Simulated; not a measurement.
# AsH2 (doublet): from Hartree-Fock to the top rungs at distance As1–H3 = 2.079 Å, cc-pVDZ, part 2 of 2

Gaussian basis; cc-pVDZ, core rule «outside noble gas», up to 14 orbitals frozen. Earlier steps stand in the parts before.

## Step 13: CASSCF and NEVPT2, 7 electrons in 6 orbitals

Contents of in.yaml:

```yaml
crystal:
  periodic: [false, false, false]
  atoms:
    - {symbol: As, position_ang: [0.000000, -0.033192, -0.005151]}
    - {symbol: H, position_ang: [0.000000, 1.039413, -1.091046]}
    - {symbol: H, position_ang: [0.000000, 1.427790, 1.473960]}
basis:
  gaussian: {orbitals: cc-pVDZ}
magnetization: {spin_polarized: false, initial_magnetization: 1}
correlation: {method: sc_nevpt2, electrons: outside_noble_gas, active_space: {window: {electrons: 7, orbitals: 6}, shells: [{species: As, l: s, shell: 4}, {species: As, l: p, shell: 4}, {species: H, l: s, shell: 1}]}}
```

Run with:

```console
dft run in.yaml --threads 1 --pin off --events-out ev --progress --plain --max-ram 2393MiB
```

Log:

```text
Functional definition: HF
  name "HF"
  cite "Fock, Z. Phys. 61, 126 (1930) doi:10.1007/BF01340294"
  parent pbe
  exchange = exact_x
  correlation = 0
703 factors; integrals over basis functions are off by at most 1.3e-7 eV
mean field evaluation 1: about -60824.0266 eV, gradient 6.2e0 eV
mean field evaluation 2: about -60824.0373 eV, gradient 6.3e0 eV
mean field evaluation 4: about -60824.2961 eV, gradient 5.5e-1 eV
mean field evaluation 8: about -60824.2979 eV, gradient 2.3e-4 eV
mean field -60824.29787504 eV, -2235.2517187178 hartree, gradient 1.2e-6 eV, S^2 0.750000; 0 other end points of the search recorded, 0 dependent functions left out
reference -60824.29787504 eV, -2235.2517187178 hartree; 18, 17 occupied and 19, 20 virtual orbitals, 703 factors
state -60825.76590134 eV, -2235.3056676893 hartree
state -60825.76590134 eV, -2235.3056676893 hartree; corrected -60827.58521377 eV, -2235.3725261881 hartree
Total energy: -60827.58521377 eV, -2235.3725261881 hartree
Checks for a lower state left out: starts, orbital_swaps
```

Run time: 0.9 s. Hardware: 1 thread of Arm Neoverse V2, shared host.

From the report: 150 determinants; active occupations 1.99, 1.97, 1.88, 1.00, 0.12, 0.03.

## Step 14: Full CI

Contents of in.yaml:

```yaml
crystal:
  periodic: [false, false, false]
  atoms:
    - {symbol: As, position_ang: [0.000000, -0.033192, -0.005151]}
    - {symbol: H, position_ang: [0.000000, 1.039413, -1.091046]}
    - {symbol: H, position_ang: [0.000000, 1.427790, 1.473960]}
basis:
  gaussian: {orbitals: cc-pVDZ}
magnetization: {spin_polarized: false, initial_magnetization: 1}
correlation: {method: fci, electrons: outside_noble_gas}
```

The command is unchanged.

Log:

```text
Functional definition: HF
  name "HF"
  cite "Fock, Z. Phys. 61, 126 (1930) doi:10.1007/BF01340294"
  parent pbe
  exchange = exact_x
  correlation = 0
703 factors; integrals over basis functions are off by at most 1.3e-7 eV
mean field evaluation 1: about -60824.0266 eV, gradient 6.2e0 eV
mean field evaluation 2: about -60824.0373 eV, gradient 6.3e0 eV
mean field evaluation 4: about -60824.2961 eV, gradient 5.5e-1 eV
mean field evaluation 8: about -60824.2979 eV, gradient 2.3e-4 eV
mean field -60824.29787504 eV, -2235.2517187178 hartree, gradient 1.2e-6 eV, S^2 0.750000; 0 other end points of the search recorded, 0 dependent functions left out
mean field evaluation 16: about -60824.4211 eV, gradient 4.3e-1 eV
mean field evaluation 32: about -60824.3430 eV, gradient 4.4e-1 eV
14 core orbitals not correlated: weight in the atoms' cores, before any rotation towards them, 1.000 or more for the frozen orbitals, at most 0.000 for the correlated occupied ones
reference -60824.29787504 eV, -2235.2517187178 hartree; 4, 3 occupied and 19, 20 virtual orbitals, 703 factors
state -60828.14534297 eV, -2235.3931105564 hartree
Total energy: -60828.14534297 eV, -2235.3931105564 hartree
```

Wall time 76 s (1 thread of Arm Neoverse V2, shared host); peak memory 1 GiB.

From the report: 7,840,360 determinants, symmetry A''.

## Step 15: How many determinants matter

Natural occupations of the FCI state about the gap (report; correlated orbitals 1 to 10): 1.963, 1.941, 1.866, 0.991, 0.124, 0.040, 0.011, 0.011, 0.010, 0.009. The count of effectively unpaired electrons, Σ n²(2 − n)², is 1.14; a single determinant of this spin has 1.

## Step 16: The ladder

The yardstick is full CI for this spin, exact in this basis with these frozen cores. Rows without a time are mean-field rows or come out of runs for another level: lower rungs of the coupled-cluster runs, CASSCF and MRCISD of the multireference runs, or the Hartree-Fock search.

Differences are taken before rounding.

| method | energy from the lowest ROHF (meV) | from FCI (meV) | time |
| --- | --- | --- | --- |
| ROHF | 0.0 | +3847.5 |  |
| UHF | -258.5 | +3589.0 |  |
| RMP2 | -2893.5 | +954.1 |  |
| UMP2 | -2742.6 | +1104.9 |  |
| CISD | -3523.4 | +324.1 | 0.54 s |
| RCCSD | -3716.6 | +130.9 |  |
| UCCSD | -3712.8 | +134.7 |  |
| RCCSD(T) | -3820.2 | +27.3 | 1.1 s |
| UCCSD(T) | -3813.0 | +34.6 | 2.9 s |
| BCCD(T) | -3819.7 | +27.8 | 1.2 s |
| RCCSDT | -3843.1 | +4.4 |  |
| UCCSDT | -3844.8 | +2.7 |  |
| RCCSDT(Q) | -3847.0 | +0.5 | 3.8 s |
| UCCSDT(Q) | -3849.1 | -1.6 | 6.5 s |
| CASSCF pair | -910.2 | +2937.3 |  |
| NEVPT2 pair | -3231.2 | +616.3 | 0.6 s |
| MRCISD pair | -3690.8 | +156.7 |  |
| MRCISD+Q pair | -3869.7 | -22.1 | 0.78 s |
| CASSCF valence | -1468.1 | +2379.4 |  |
| NEVPT2 valence | -3287.4 | +560.1 | 0.9 s |
| NEVPT4(SD) valence | -3805.9 | +41.6 | 1.1 s |
| MRCISD valence | -3750.1 | +97.4 |  |
| MRCISD+Q valence | -3861.5 | -14.0 | 1.2 s |
| FCI | -3847.5 | 0 | 76 s |

Among the levels timed on like hardware and quicker than the yardstick, those that no quicker one beats, quickest first: CISD (0.54 s, +324.1 meV); MRCISD+Q pair (0.78 s, -22.1 meV); MRCISD+Q valence (1.2 s, -14.0 meV); RCCSDT(Q) (3.8 s, +0.5 meV).

## Step 17: Summary of results

This closing draws on all 2 parts.

```
                         quantity                                                                                                                   value
          FCI from the ROHF energy                                                                                                              -3.8475 eV
                    RMP2 from FCI                                                                                                              +954.1 meV
                    UMP2 from FCI                                                                                                             +1104.9 meV
                   RCCSD from FCI                                                                                                              +130.9 meV
                RCCSD(T) from FCI                                                                                                               +27.3 meV
                UCCSD(T) from FCI                                                                                                               +34.6 meV
               RCCSDT(Q) from FCI                                                                                                                +0.5 meV
               UCCSDT(Q) from FCI                                                                                                                -1.6 meV
             NEVPT2 pair from FCI                                                                                                              +616.3 meV
           MRCISD+Q pair from FCI                                                                                                               -22.1 meV
          NEVPT2 valence from FCI                                                                                                              +560.1 meV
levels within 1 kcal/mol (43 meV)  RCCSD(T), UCCSD(T), BCCD(T), RCCSDT, UCCSDT, RCCSDT(Q), UCCSDT(Q), MRCISD+Q pair, NEVPT4(SD) valence, MRCISD+Q valence
                    T1 diagnostic                                                                                                                   0.026
   effectively unpaired electrons                                                                                                                    1.14
```

What this shows: RCCSD(T) misses by +27.3 meV, 0.7 % of the correlation energy. MRCISD+Q pair, MRCISD+Q valence fall below full CI: the +Q correction isn't variational, and the cores differ from full CI's. One determinant dominates. Of the multireference levels listed MRCISD+Q valence comes nearest in total energy (-14.0 meV), which doesn't show that its space is the better one. These misses are within one basis, not against nature; the frozen cores of restricted and unrestricted runs differ, which can shift their rows.

Levels on UHF freeze UHF's core orbitals, full CI those of ROHF, so the U rows can settle a little off it for that reason alone.

With open shells the CI space here admits some higher excitations, so it is larger than plain CISD.

RCCSDT(Q) reaches 0.5 meV from the reference in 3.8 s, where FCI took 76 s; the quickest level in the cost chart, CISD, takes 0.54 s and misses by 324.1 meV.
